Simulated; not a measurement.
Program: an electronic-structure code.

input.yaml

```yaml
accuracy: low
crystal:
  lattice:
    - [-2.738187, -1.580893, 13.734149]
    - [2.738187, -1.580893, 13.734149]
    - [0.0, 3.161786, 13.734149]
  atoms:
    - { symbol: K, position: [0.52263998, 0.33343052, 0.36833602] }
    - { symbol: Pb, position: [0.07590313, -0.012033, -0.01580447] }
    - { symbol: S, position: [0.39069202, 0.21855849, 0.31978376] }
    - { symbol: S, position: [0.16981523, 0.21733603, 0.21538827] }
    - { symbol: O, position: [0.4269074, 0.2440613, 0.36441136] }
    - { symbol: O, position: [0.13349963, 0.26217657, 0.1061201] }
    - { symbol: O, position: [0.68368837, 0.00906121, 0.19174949] }
    - { symbol: O, position: [0.18562105, 0.12115737, 0.57539909] }
    - { symbol: O, position: [0.23240854, 0.52606119, 0.13625565] }
    - { symbol: O, position: [0.90958908, 0.38645941, 0.35958539] }
    - { symbol: O, position: [0.29572134, 0.9040241, 0.40929484] }
    - { symbol: O, position: [0.34588528, 0.34667647, 0.96472984] }
    - { symbol: K, position: [0.90827293, 0.88392098, 0.89359857] }
    - { symbol: K, position: [0.70419635, 0.43542818, 0.68419159] }
    - { symbol: Pb, position: [0.50880799, 0.56554521, 0.41104667] }
    - { symbol: S, position: [0.73856525, 0.86553516, 0.7883772] }
    - { symbol: S, position: [0.74948059, 0.65293069, 0.71435473] }
    - { symbol: O, position: [0.7649343, 0.87877565, 0.85883018] }
    - { symbol: O, position: [0.6972788, 0.53854185, 0.78206942] }
    - { symbol: O, position: [0.00270653, 0.76388844, 0.59497519] }
    - { symbol: O, position: [0.59593671, 0.68784234, 0.0587393] }
    - { symbol: O, position: [0.57206415, 0.17159866, 0.62981417] }
    - { symbol: O, position: [0.46807655, 0.83321356, 0.84991592] }
    - { symbol: O, position: [0.91196982, 0.38788097, 0.86324072] }
    - { symbol: O, position: [0.89346656, 0.84052229, 0.42866466] }
basis:
  ecutwfc: 420.0
kpoints:
  mp_grid: { grid: [2, 2, 2] }
hamiltonian:
  xc: pbe
scf:
  occupations: { method: fermi_dirac, width: 0.05 }
  lower_state_search: "off"
  max_iter: 81
md:
  timestep: 1
  n_steps: 25
  ensemble: nve
  temperature: 1560.0
  initial_velocities: maxwell_boltzmann
  seed: 560666
  temperature_schedule: [{ n_steps: 10, end_temperature: 100.0 }]
```

Launched with:

```bash
$ dft run input.yaml --threads 2 --pin off --max-ram 5120MiB --backend cpu --events-out ev --progress --plain --runs-dir out
```

**Question.** What does the program answer?

**Answer.** The program refused the input.

```
Error: invalid value for `md.temperature_schedule`: only applies to ensemble: nvt_langevin, nvt_nose_hoover or npt_langevin, whose set-point it moves — drop it or switch ensemble
```

Cost: the PBE dynamics run behind this (25 atoms in its input) lasted 0.06 s of wall time on 2 threads of Arm Neoverse V2, with a peak memory of 0.096 GiB. The host was shared, so the time is rough. The program was a development build.
